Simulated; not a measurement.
# LaSi2Ir2: from the listed structure to its properties, part 2 of 3

The task, for LaSi2Ir2: find the equilibrium cell and compute bands, density of states and charges.

DFT r2SCAN, scalar-relativistic, plane waves, PAW. Earlier steps stand in the parts before.

## Step 3: Full relaxation

Input file input.yaml:

```yaml
crystal:
  lattice:
    - [-2.047, 2.047, 5.124]
    - [2.047, -2.047, 5.124]
    - [2.047, 2.047, -5.124]
  atoms:
    - { symbol: La, position: [0.0, 0.0, 0.0] }
    - { symbol: Si, position: [0.373, 0.373, 0.0] }
    - { symbol: Si, position: [0.627, 0.627, 0.0] }
    - { symbol: Ir, position: [0.75, 0.25, 0.5] }
    - { symbol: Ir, position: [0.25, 0.75, 0.5] }
basis:
  ecutwfc: 500
kpoints:
  mp_grid: { grid: [12, 12, 12] }
hamiltonian:
  xc: r2scan
scf:
  occupations: { method: gaussian, width: 0.1 }
output:
  forces: true
  stress: true
  eigenvalues: true
  write_density: true
  write_potential: true
  elf: true
  volumetric_format: npy
relax:
  adjacent_minimum: "off"
  f_tol: 0.005
  max_steps: 80
  cell: { stress_tol: 0.05 }
```

Started as:

```bash
dft run input.yaml --threads 2 --pin off --max-ram 5120MiB --backend cpu --events-out ev --progress --plain --runs-dir out
```

Output:

```text
Warning: RAYON_NUM_THREADS=2 ignored (pool sized by the plan → 2); use --threads N
Engine: dft, x86_64-unknown-linux-gnu
Pseudopotentials: kind: paw
Pseudopotential: La, paw, valence charge 11, recommended cutoff 500 eV (meta_gga), La.paw
Pseudopotential: Si, paw, valence charge 4, recommended cutoff 500 eV (meta_gga), Si.paw
Pseudopotential: Ir, paw, valence charge 17, recommended cutoff 500 eV (meta_gga), Ir.paw
Functional definition: r2SCAN
  parameter k0 = 0.174
  parameter k1 = 0.065
  parameter a1 = 4.9479
  exchange = r2scan_x(k0 = k0, k1 = k1, a1 = a1)
  correlation = r2scan_c
Crystal: 5 atoms, lattice volume = 85.883 Å³
Basis set: ecut = 500 eV, 2163 PW (Γ), exchange–correlation on 180×180×180 points (64 copies of the dense FFT grid, shifted against one another)
Bands: 32, of which v1, the nominal top of the filled ones, is band 27 counted from 1 (26 counted from 0)
Symmetry: 16 space group operations
Space group: I4/mmm (ITA 139), of the structure as read, at distance tolerance 4.4e-5 Å
k-points: 163 of 1728
Non-local potential: La, projectors of the file, l = 0: 3, l = 1: 2, l = 2: 2, l = 3: 3
Non-local potential: Si, projectors of the file, l = 0: 2, l = 1: 2, l = 2: 2
Non-local potential: Ir, projectors of the file, l = 0: 3, l = 1: 2, l = 2: 2, l = 3: 1
PAW form: soft (Blöchl's): semilocal exchange-correlation on the pseudo side does not see the compensation charge
PAW frozen core: La, regenerated for the run's functional (the file was generated under x = pbe(κ = 0.804, μ = 0.2195149727645171), c = pbe(β = 0.06672455060314922))
PAW frozen core: Si, regenerated for the run's functional (the file was generated under x = pbe(κ = 0.804, μ = 0.2195149727645171), c = pbe(β = 0.06672455060314922))
PAW frozen core: Ir, regenerated for the run's functional (the file was generated under x = pbe(κ = 0.804, μ = 0.2195149727645171), c = pbe(β = 0.06672455060314922))
PAW one-centre angular grid: La, 974 points (default); XC on 160 Gauss nodes
PAW one-centre angular grid: Si, 302 points (default); XC on 160 Gauss nodes
PAW one-centre angular grid: Ir, 590 points (default); XC on 160 Gauss nodes
Initial density: superposition of atomic densities (neutral atoms: chi_scale 0, normalization atom), corrected by the library's trained network
Initial wavefunctions: pseudopotential atomic-orbital guess
Functional: x = r2scan, c = r2scan; τ floored in thin density (d = 2e-4 eV/Å³)
SCF iter   1: F=—  HF=-31445.780195 eV  |F-HF|=—  |Δ(HF+E_count)|=         —  Δρ=1.46e-2  dr2=3.83e-1  dr2_τ=1.70e-1  ethr=1.77e-3  ⟨swp⟩=5.9  Hψ=21339  notcnv=0
preconditioner: auto → Kerker (q_TF=auto, 2.517 Å⁻¹)  [metal: Δε(μ)=0.019 eV  Ē_g=8.815 eV  σ=0.100 eV  W_gap=0.11  n_scr=32 (ndim 8)  ℏωp=23.7 eV  f_vac=0.000  D(μ)=1.71/eV (n_scr^D=10)]
SCF iter   2: F=—  HF=-31445.850451 eV  |F-HF|=—  |Δ(HF+E_count)|=   7.03e-2  Δρ=5.32e-3  dr2=4.65e-2  dr2_τ=1.09e-2  ethr=7.22e-4  ⟨swp⟩=3.2  Hψ=9341  notcnv=0  defer=157
SCF iter   3: F=—  HF=-31445.848168 eV  |F-HF|=—  |Δ(HF+E_count)|=   2.28e-3  Δρ=2.43e-3  dr2=9.04e-3  dr2_τ=2.76e-4  ethr=8.77e-5  ⟨swp⟩=2.6  Hψ=7185  notcnv=0  defer=157
SCF iter   4: F=—  HF=-31445.847242 eV  |F-HF|=—  |Δ(HF+E_count)|=   9.26e-4  Δρ=5.24e-4  dr2=3.44e-4  dr2_τ=6.76e-6  ethr=1.71e-5  ⟨swp⟩=2.1  Hψ=8642  notcnv=0  defer=157
SCF iter   5: F=—  HF=-31445.847248 eV  |F-HF|=—  |Δ(HF+E_count)|=   5.62e-6  Δρ=1.04e-4  dr2=1.62e-5  dr2_τ=8.11e-7  ethr=6.48e-7  ⟨swp⟩=2.0  Hψ=7938  notcnv=0  defer=157
SCF iter   6: F=—  HF=-31445.847347 eV  |F-HF|=—  |Δ(HF+E_count)|=   9.88e-5  Δρ=2.77e-5  dr2=8.92e-7  dr2_τ=5.17e-8  ethr=3.05e-8  ⟨swp⟩=2.0  Hψ=8106  notcnv=0  defer=153
SCF iter   7: F=—  HF=-31445.847347 eV  |F-HF|=—  |Δ(HF+E_count)|=   1.33e-7  Δρ=7.50e-6  dr2=1.39e-7  dr2_τ=5.43e-9  ethr=1.89e-10  ⟨swp⟩=15.0  Hψ=41888  notcnv=0
SCF iter   8: F=-31445.847347 eV  HF=-31445.847347 eV  |F-HF|=4.33e-10  |Δ(HF+E_count)|=   1.21e-8  Δρ=2.24e-6  dr2=8.26e-9  dr2_τ=1.01e-10  ethr=1.89e-10  ⟨swp⟩=9.0  Hψ=33649  notcnv=0
SCF 1 converged in 8 iterations: F = -31445.847347 eV  dr2 = 8.26e-9
relax step   1: F+E_penalty+E_count = -31445.84734680 eV  Δ(F+E_penalty+E_count) = +0.000e0 eV  max|allowed force component| = 1.379e-1 eV/Å  Δτ_max = 0.0000 Å  P = +4.274 GPa  Ω = 85.883 Å³  (8 SCF iters, dr2 threshold 1.00e-7 eV, accepted)
Crystal: 5 atoms, lattice volume = 89.853 Å³
Basis set: ecut = 500 eV, 2291 PW (Γ), exchange–correlation on 180×180×180 points (64 copies of the dense FFT grid, shifted against one another)
Initial density: handed on by an earlier stage of this run
Initial wavefunctions: those handed on with the density
iter 1 solved again at ethr=1.14e-4 eV; its pass at ethr=3.10e-3 eV (dr2=6.03e-2 eV) is discarded
SCF iter   1: F=—  HF=-31445.703276 eV  |F-HF|=—  |Δ(HF+E_count)|=         —  Δρ=5.86e-3  dr2=6.22e-2  dr2_τ=1.35e-1  ethr=1.14e-4  ⟨swp⟩=1.0  Hψ=30537  notcnv=0
preconditioner: auto → Kerker (q_TF=auto, 2.499 Å⁻¹)  [metal: Δε(μ)=0.012 eV  Ē_g=8.467 eV  σ=0.100 eV  W_gap=0.07  n_scr=32 (ndim 8)  ℏωp=23.2 eV  f_vac=0.000  D(μ)=1.42/eV (n_scr^D=10)]
SCF iter   2: F=—  HF=-31445.849923 eV  |F-HF|=—  |Δ(HF+E_count)|=   1.47e-1  Δρ=2.02e-3  dr2=4.57e-3  dr2_τ=2.73e-3  ethr=1.14e-4  ⟨swp⟩=2.1  Hψ=9958  notcnv=0  defer=1
SCF iter   3: F=—  HF=-31445.850066 eV  |F-HF|=—  |Δ(HF+E_count)|=   1.42e-4  Δρ=1.10e-3  dr2=1.70e-3  dr2_τ=6.39e-5  ethr=8.63e-6  ⟨swp⟩=1.0  Hψ=5215  notcnv=0  defer=1
SCF iter   4: F=—  HF=-31445.849943 eV  |F-HF|=—  |Δ(HF+E_count)|=   1.23e-4  Δρ=2.05e-4  dr2=6.94e-5  dr2_τ=1.38e-6  ethr=3.20e-6  ⟨swp⟩=2.0  Hψ=7342  notcnv=0  defer=1
SCF iter   5: F=—  HF=-31445.850035 eV  |F-HF|=—  |Δ(HF+E_count)|=   9.21e-5  Δρ=5.70e-5  dr2=6.07e-6  dr2_τ=2.86e-7  ethr=1.31e-7  ⟨swp⟩=2.0  Hψ=7790  notcnv=0  defer=1
SCF iter   6: F=-31445.850035 eV  HF=-31445.850035 eV  |F-HF|=2.63e-9  |Δ(HF+E_count)|=   5.56e-7  Δρ=1.88e-5  dr2=3.84e-7  dr2_τ=1.15e-8  ethr=9.43e-10  ⟨swp⟩=10.5  Hψ=47525  notcnv=0
SCF 2 converged in 6 iterations: F = -31445.850035 eV  dr2 = 3.84e-7
relax step   2: F+E_penalty+E_count = -31445.85003549 eV  Δ(F+E_penalty+E_count) = -2.689e-3 eV  max|allowed force component| = 1.112e-1 eV/Å  Δτ_max = 0.0356 Å  P = -3.087 GPa  Ω = 89.853 Å³  energy of the carried Pulay correction = -1.464e-3 eV  (6 SCF iters, dr2 threshold 5.00e-7 eV, accepted)
Crystal: 5 atoms, lattice volume = 88.300 Å³
Basis set: ecut = 500 eV, 2235 PW (Γ), exchange–correlation on 180×180×180 points (64 copies of the dense FFT grid, shifted against one another)
iter 1 solved again at ethr=1.62e-5 eV; its pass at ethr=3.10e-3 eV (dr2=8.56e-3 eV) is discarded
SCF iter   1: F=—  HF=-31445.853309 eV  |F-HF|=—  |Δ(HF+E_count)|=         —  Δρ=2.46e-3  dr2=8.49e-3  dr2_τ=3.08e-2  ethr=1.62e-5  ⟨swp⟩=1.3  Hψ=32126  notcnv=0
preconditioner: auto → Kerker (q_TF=auto, 2.506 Å⁻¹)  [metal: Δε(μ)=0.012 eV  Ē_g=8.497 eV  σ=0.100 eV  W_gap=0.07  n_scr=32 (ndim 8)  ℏωp=23.4 eV  f_vac=0.000  D(μ)=1.55/eV (n_scr^D=10)]
SCF iter   2: F=—  HF=-31445.879534 eV  |F-HF|=—  |Δ(HF+E_count)|=   2.62e-2  Δρ=9.40e-4  dr2=6.37e-4  dr2_τ=3.23e-4  ethr=1.60e-5  ⟨swp⟩=2.0  Hψ=9211  notcnv=0
SCF iter   3: F=—  HF=-31445.879570 eV  |F-HF|=—  |Δ(HF+E_count)|=   3.64e-5  Δρ=4.52e-4  dr2=1.82e-4  dr2_τ=1.02e-5  ethr=1.20e-6  ⟨swp⟩=1.0  Hψ=5216  notcnv=0
SCF iter   4: F=—  HF=-31445.879658 eV  |F-HF|=—  |Δ(HF+E_count)|=   8.71e-5  Δρ=8.32e-5  dr2=7.62e-6  dr2_τ=1.71e-7  ethr=3.44e-7  ⟨swp⟩=2.3  Hψ=7790  notcnv=0
SCF iter   5: F=—  HF=-31445.879658 eV  |F-HF|=—  |Δ(HF+E_count)|=   8.97e-7  Δρ=2.04e-5  dr2=8.39e-7  dr2_τ=5.14e-8  ethr=1.44e-8  ⟨swp⟩=2.0  Hψ=8383  notcnv=0
SCF iter   6: F=-31445.879658 eV  HF=-31445.879658 eV  |F-HF|=6.11e-10  |Δ(HF+E_count)|=   6.87e-8  Δρ=6.54e-6  dr2=5.22e-8  dr2_τ=1.98e-9  ethr=9.43e-10  ⟨swp⟩=11.1  Hψ=41130  notcnv=0
SCF 3 converged in 6 iterations: F = -31445.879658 eV  dr2 = 5.22e-8
relax step   3: F+E_penalty+E_count = -31445.87965849 eV  Δ(F+E_penalty+E_count) = -2.962e-2 eV  max|allowed force component| = 7.435e-2 eV/Å  Δτ_max = 0.0148 Å  P = -0.311 GPa  Ω = 88.300 Å³  energy of the carried Pulay correction = -8.993e-4 eV  (6 SCF iters, dr2 threshold 5.00e-7 eV, accepted)
Crystal: 5 atoms, lattice volume = 88.238 Å³
iter 1 solved again at ethr=1.96e-8 eV; its pass at ethr=3.10e-3 eV (dr2=1.04e-5 eV) is discarded
SCF iter   1: F=—  HF=-31445.879956 eV  |F-HF|=—  |Δ(HF+E_count)|=         —  Δρ=1.28e-4  dr2=1.20e-5  dr2_τ=1.68e-4  ethr=1.96e-8  ⟨swp⟩=3.1  Hψ=31805  notcnv=0
preconditioner: auto → Kerker (q_TF=auto, 2.506 Å⁻¹)  [metal: Δε(μ)=0.015 eV  Ē_g=8.509 eV  σ=0.100 eV  W_gap=0.09  n_scr=32 (ndim 8)  ℏωp=23.4 eV  f_vac=0.000  D(μ)=1.51/eV (n_scr^D=10)]
SCF iter   2: F=—  HF=-31445.880084 eV  |F-HF|=—  |Δ(HF+E_count)|=   1.29e-4  Δρ=7.36e-5  dr2=4.09e-6  dr2_τ=3.58e-7  ethr=1.96e-8  ⟨swp⟩=2.0  Hψ=9528  notcnv=0
SCF iter   3: F=—  HF=-31445.880084 eV  |F-HF|=—  |Δ(HF+E_count)|=   2.85e-8  Δρ=2.90e-5  dr2=7.93e-7  dr2_τ=1.13e-7  ethr=7.72e-9  ⟨swp⟩=2.2  Hψ=8024  notcnv=0
SCF iter   4: F=-31445.880084 eV  HF=-31445.880084 eV  |F-HF|=1.34e-8  |Δ(HF+E_count)|=   1.62e-8  Δρ=7.39e-6  dr2=4.86e-8  dr2_τ=3.62e-9  ethr=8.19e-10  ⟨swp⟩=9.7  Hψ=39138  notcnv=0
SCF 4 converged in 4 iterations: F = -31445.880084 eV  dr2 = 4.86e-8
relax step   4: F+E_penalty+E_count = -31445.88008438 eV  Δ(F+E_penalty+E_count) = -4.259e-4 eV  max|allowed force component| = 5.011e-2 eV/Å  Δτ_max = 0.0017 Å  P = -0.089 GPa  Ω = 88.238 Å³  energy of the carried Pulay correction = -8.763e-4 eV  (4 SCF iters, dr2 threshold 4.34e-7 eV, accepted)
Crystal: 5 atoms, lattice volume = 88.271 Å³
Basis set: ecut = 500 eV, 2243 PW (Γ), exchange–correlation on 180×180×180 points (64 copies of the dense FFT grid, shifted against one another)
iter 1 solved again at ethr=1.04e-7 eV; its pass at ethr=3.10e-3 eV (dr2=5.51e-5 eV) is discarded
SCF iter   1: F=—  HF=-31445.880173 eV  |F-HF|=—  |Δ(HF+E_count)|=         —  Δρ=1.83e-4  dr2=4.49e-5  dr2_τ=1.40e-4  ethr=1.04e-7  ⟨swp⟩=3.0  Hψ=30597  notcnv=0
preconditioner: auto → Kerker (q_TF=auto, 2.506 Å⁻¹)  [metal: Δε(μ)=0.017 eV  Ē_g=8.512 eV  σ=0.100 eV  W_gap=0.09  n_scr=32 (ndim 8)  ℏωp=23.4 eV  f_vac=0.000  D(μ)=1.48/eV (n_scr^D=10)]
SCF iter   2: F=—  HF=-31445.880286 eV  |F-HF|=—  |Δ(HF+E_count)|=   1.13e-4  Δρ=1.05e-4  dr2=1.04e-5  dr2_τ=8.84e-7  ethr=8.47e-8  ⟨swp⟩=2.0  Hψ=8557  notcnv=0
SCF iter   3: F=—  HF=-31445.880286 eV  |F-HF|=—  |Δ(HF+E_count)|=   3.73e-7  Δρ=3.66e-5  dr2=1.85e-6  dr2_τ=2.58e-7  ethr=1.97e-8  ⟨swp⟩=2.3  Hψ=7202  notcnv=0
SCF iter   4: F=-31445.880286 eV  HF=-31445.880286 eV  |F-HF|=1.23e-8  |Δ(HF+E_count)|=   1.00e-7  Δρ=8.50e-6  dr2=5.79e-8  dr2_τ=1.73e-9  ethr=2.96e-10  ⟨swp⟩=8.0  Hψ=41648  notcnv=0
SCF 5 converged in 4 iterations: F = -31445.880286 eV  dr2 = 5.79e-8
relax step   5: F+E_penalty+E_count = -31445.88028630 eV  Δ(F+E_penalty+E_count) = -2.019e-4 eV  max|allowed force component| = 4.826e-3 eV/Å  Δτ_max = 0.0036 Å  P = +0.013 GPa  Ω = 88.271 Å³  energy of the carried Pulay correction = -8.884e-4 eV  (4 SCF iters, dr2 threshold 1.57e-7 eV, accepted)
Initial wavefunctions: pseudopotential atomic-orbital guess (no wavefunctions were taken with the density)
iter 1 solved again at ethr=1.60e-7 eV; its pass at ethr=3.10e-3 eV (dr2=8.49e-5 eV) is discarded
SCF iter   1: F=—  HF=-31445.880761 eV  |F-HF|=—  |Δ(HF+E_count)|=         —  Δρ=2.23e-4  dr2=1.24e-6  dr2_τ=5.80e-6  ethr=1.60e-7  ⟨swp⟩=3.4  Hψ=36215  notcnv=0
preconditioner: auto → Kerker (q_TF=auto, 2.506 Å⁻¹)  [metal: Δε(μ)=0.016 eV  Ē_g=8.511 eV  σ=0.100 eV  W_gap=0.09  n_scr=32 (ndim 8)  ℏωp=23.4 eV  f_vac=0.000  D(μ)=1.48/eV (n_scr^D=10)]
SCF iter   2: F=—  HF=-31445.881102 eV  |F-HF|=—  |Δ(HF+E_count)|=   3.41e-4  Δρ=1.13e-4  dr2=3.31e-7  dr2_τ=2.94e-6  ethr=2.33e-9  ⟨swp⟩=2.0  Hψ=8269  notcnv=0
SCF iter   3: F=—  HF=-31445.881198 eV  |F-HF|=—  |Δ(HF+E_count)|=   9.57e-5  Δρ=3.16e-6  dr2=6.61e-9  dr2_τ=7.30e-10  ethr=6.24e-10  ⟨swp⟩=2.0  Hψ=8266  notcnv=0
SCF iter   4: F=—  HF=-31445.881198 eV  |F-HF|=—  |Δ(HF+E_count)|=   7.74e-9  Δρ=1.08e-6  dr2=1.62e-9  dr2_τ=4.71e-10  ethr=1.25e-11  ⟨swp⟩=2.0  Hψ=8426  notcnv=0
SCF iter   5: F=—  HF=-31445.881198 eV  |F-HF|=—  |Δ(HF+E_count)|=  7.02e-10  Δρ=4.91e-7  dr2=1.46e-10  dr2_τ=2.29e-11  ethr=3.06e-12  ⟨swp⟩=2.0  Hψ=7042  notcnv=0
SCF iter   6: F=-31445.881198 eV  HF=-31445.881198 eV  |F-HF|=7.28e-12  |Δ(HF+E_count)|=  2.55e-10  Δρ=1.40e-7  dr2=2.26e-11  dr2_τ=2.01e-12  ethr=1.00e-12  ⟨swp⟩=7.3  Hψ=28158  notcnv=0
SCF 6 converged in 6 iterations: F = -31445.881198 eV  dr2 = 2.26e-11
relax step   6: F+E_penalty+E_count = -31445.88119790 eV  Δ(F+E_penalty+E_count) = -9.116e-4 eV  max|allowed force component| = 4.803e-3 eV/Å  Δτ_max = 0.0000 Å  P = +0.015 GPa  Ω = 88.271 Å³  stress off target by 2.24e-2 GPa  SCF on the basis re-selected at this cell (its energy is not comparable with the rows above)  (6 SCF iters)
basis re-selected at this cell: Δ(F+E_penalty+E_count) = -9.116e-4 eV, ΔP = +0.003 GPa vs the last step (what re-selecting the basis moved, of the pressure what is left beyond the Pulay correction that the steps carried, after the strain that the cell walked since its last selection, with what the two solves' SCF thresholds leave and, on support functions, any second-order correction that the steps lacked; it is no measure of the basis error at this ecutwfc). This SCF's stress stands 2.24e-2 GPa from its target on what of the cell is left free (relax.cell.stress_tol is 5.00e-2 GPa) and its largest allowed force component is 4.80e-3 eV/Å (relax.f_tol is 5.00e-3 eV/Å): within both
SCF converged after 6 iterations
Free energy (F): -31445.881198 eV
Harris-Foulkes:  -31445.881198 eV  (|F-HF|=7.28e-12)
Internal energy: -31445.873789 eV  (E = F + TS)
E sigma→0 (E₀):  -31445.877493 eV
Entropy (-TS):   -0.007409 eV (-1.482 meV/atom)
Fermi energy:    16.266232 eV
--- Per-component energies (eV) ---
  E_band       = -426.449701
  E_kinetic    = 1528.641884
  E_local      = -4356.951951  (includes V_loc(G=0)·N_el)
  E_nonlocal   = 289.530733
  E_hartree    = 1770.313085
  E_xc         = -750.957440
  E_vxc        = -934.726021  (∫ρ·V_xc dr)
  E_paw        = -24976.391458  (= ΣΔE_a)
  E_vpaw       = -547.915815  (= ΣTr[D̂ρ^β])
  E_aug_tail   = -0.000019  (compensation charges beyond the density's cutoff)
  E_vtau       = 54.345462  (kinetic-family band-sum trace: ∫τ·v_τ [+ j·A + Jᵃ·Aᵃ] dr)
  E_ewald      = -4949.340482
  E_core_change = -0.718141  (= ΣΔE_core)
  E_smearing   = -0.007409  (= −TS)
  E_closure    = 0.000000  (closes the sum)
  Σ components = -31445.881198   (vs F -31445.881198, Δ=0.00e0)
--- Forces (eV/Å), atoms counted from 1 ---
  atom   1  La    -0.00000000     0.00000000    -0.00000000
  atom   2  Si     0.00000000    -0.00000000    -0.00480348
  atom   3  Si    -0.00000000     0.00000000     0.00480348
  atom   4  Ir     0.00000000     0.00000000     0.00000000
  atom   5  Ir     0.00000000     0.00000000     0.00000000
  max |Σ_I F_I| component: 6.94e-18 eV/Å
--- Stress (GPa, compression-positive) ---
        0.022371      -0.000000       0.000000
       -0.000000       0.022371       0.000000
       -0.000000       0.000000       0.001093
  P = ⅓ Tr σ = 0.0153 GPa (0.153 kbar)
--- Band table (eV; the first three rows and the last of 163) ---
  k-point 0: bands = ["-78.2746", "-78.2557", "-34.7371", "-34.7371", "-34.5369", "-34.5369", "-34.4447", "-34.3991", "-17.2169", "-0.6687", "-0.5036", "-0.5036", "4.3090", "7.1831", "9.1917", "10.6528", "10.8768", "10.8768", "12.9636", "13.0989", "13.0989", "13.4418", "14.1087", "14.8022", "14.9186", "14.9186", "15.5207", "16.7624", "17.9416", "17.9416", "18.9518", "18.9887"]
  k-point 1: bands = ["-78.2740", "-78.2563", "-34.7389", "-34.7226", "-34.5523", "-34.5355", "-34.4431", "-34.4005", "-17.2132", "-0.6617", "-0.5516", "-0.5269", "4.4887", "7.2369", "9.3365", "10.5467", "10.9515", "10.9833", "12.4070", "12.6526", "13.5200", "13.6365", "14.0917", "14.6177", "14.6378", "14.9047", "15.5500", "16.9069", "17.4565", "18.0957", "18.9889", "19.0024"]
  k-point 2: bands = ["-78.2722", "-78.2580", "-34.7437", "-34.6827", "-34.5941", "-34.5319", "-34.4388", "-34.4045", "-17.2029", "-0.6624", "-0.6431", "-0.5899", "4.9695", "7.3793", "9.5538", "10.4127", "11.2189", "11.2862", "11.6983", "11.9350", "13.4996", "13.9483", "13.9486", "14.1721", "14.1894", "14.9443", "15.6346", "16.8095", "17.1125", "18.4328", "19.0202", "19.0795"]
  k-point 162: bands = ["-78.2746", "-78.2557", "-34.7371", "-34.7371", "-34.5369", "-34.5369", "-34.4449", "-34.3990", "-17.2121", "-0.8529", "-0.4888", "-0.4888", "5.4728", "6.0417", "9.6487", "10.5783", "10.5783", "10.6769", "11.6858", "12.4582", "12.8461", "12.8461", "14.8526", "15.8176", "15.8176", "15.9971", "16.7622", "17.8996", "18.4615", "18.6434", "18.7475", "18.7475"]
--- Relaxed structure (5 steps of the walk, 5 accepted, 1 SCFs on fresh bases) ---
  F+E_penalty+E_count = -31445.88119790 eV   max|allowed force component| = 4.803e-3 eV/Å   (the final SCF, on the basis selected at the relaxed cell)
  cell:  # Å, volume = 88.2705 Å³
    - [-2.062819535016912, 2.062819535016912, 5.186008995072206]
    - [2.062819535016912, -2.062819535016912, 5.186008995072206]
    - [2.062819535016912, 2.062819535016912, -5.186008995072206]
  atoms:
    - { symbol: La, position: [-3.0469381896548144e-19, -3.046938189654819e-19, -6.432911498073013e-34] }
    - { symbol: Si, position: [0.3704563702016466, 0.3704563702016466, 7.209001237957792e-35] }
    - { symbol: Si, position: [0.6295436297983532, 0.6295436297983532, -1.8582986547802109e-34] }
    - { symbol: Ir, position: [0.7499999999999998, 0.25, 0.4999999999999999] }
    - { symbol: Ir, position: [0.25, 0.7499999999999998, 0.4999999999999999] }
```

Wall time 9.3 min (2 threads of Intel Xeon at 2.50GHz (Skylake/Cascade Lake), shared host); peak memory 1.2 GiB.

Relaxation path:

```
step  E - E(step 1) (eV/cell)  largest force component (eV/Å)  pressure (GPa)  volume (Å³)
   1                   0.0000                          0.1379            4.27        85.88
   2                  -0.0027                          0.1112           -3.09        89.85
   3                  -0.0323                          0.0743           -0.31        88.30
   4                  -0.0327                          0.0501           -0.09        88.24
   5                  -0.0329                          0.0048            0.01        88.27
   6                  -0.0339                          0.0048            0.02        88.27
```

Step 1 is the start. Step 6 repeats the geometry before it on a plane-wave basis chosen anew for that cell, so its energy need not be comparable with the rows above.

Lengths and angles in the start's conventional setting:

|  | before | after | change |
| --- | --- | --- | --- |
| a (Å) | 4.094 | 4.126 | +0.8 % |
| b (Å) | 4.094 | 4.126 | +0.8 % |
| c (Å) | 10.248 | 10.372 | +1.2 % |
| volume (Å³/atom) | 17.18 | 17.65 | +2.8 % |
| shortest distance (Å) | 2.404 | 2.412 | +0.3 % |
| space group (0.01 Å) | I4/mmm | I4/mmm | same |

The run keeps the 16 symmetry operations of the start, so it could not have lowered the symmetry.

The maps below are laid out on this run's own conventional cell (a, b, c = 4.126, 4.126, 10.372 Å).

Density in a lattice plane of the grid's cell (edges 4.13 and 10.37 Å, at 0.000 of the third edge), which holds La and Si and Ir.

Ten even steps from ' ' (0.07 e/Å³) to '@' (8.89 e/Å³):
```
....              ..
                    
                    
        ==**==      
      ::%%@@%%::    
      ..==**==..    
                    
                    
                    
                    
                    
                    
                    
      ..==**==..    
      ::%%@@%%::    
        ==**==      
                    
                    
....              ..
......          ....
```
Columns run along the first of these edges and rows up along the second, over one cell in 10 and 20 even steps from the bottom left corner. Atoms in the plane (fractional): La at (0.00, 0.00), Si at (0.00, 0.37), Si at (0.00, 0.63), Ir at (0.50, 0.75), Ir at (0.50, 0.25).

ELF in the same plane.

Ten even steps from '0' (0.02) to '9' (0.85):
```
6992121299
8621444126
0023333320
1234777432
3435737534
3564777465
3386333683
3377545773
9875323578
9963111369
9875323578
3377545773
3386333683
3564777465
3435737534
1234777432
0023333320
8621444126
6992121299
0495010594
```
Columns run along the first of these edges and rows up along the second, over one cell in 10 and 20 even steps from the bottom left corner. Atoms in the plane (fractional): La at (0.00, 0.00), Si at (0.00, 0.37), Si at (0.00, 0.63), Ir at (0.50, 0.75), Ir at (0.50, 0.25).

Both are smooth fields of the valence electrons: close to the nuclei they are not physical.

The highest ELF values outside the cores: 0.85 on the Si–Si line, 1.1 Å from Si; 0.70 beside Si, off the lines to its neighbours, 1.0 Å from Si.

(Continued in part 3 of 3.)
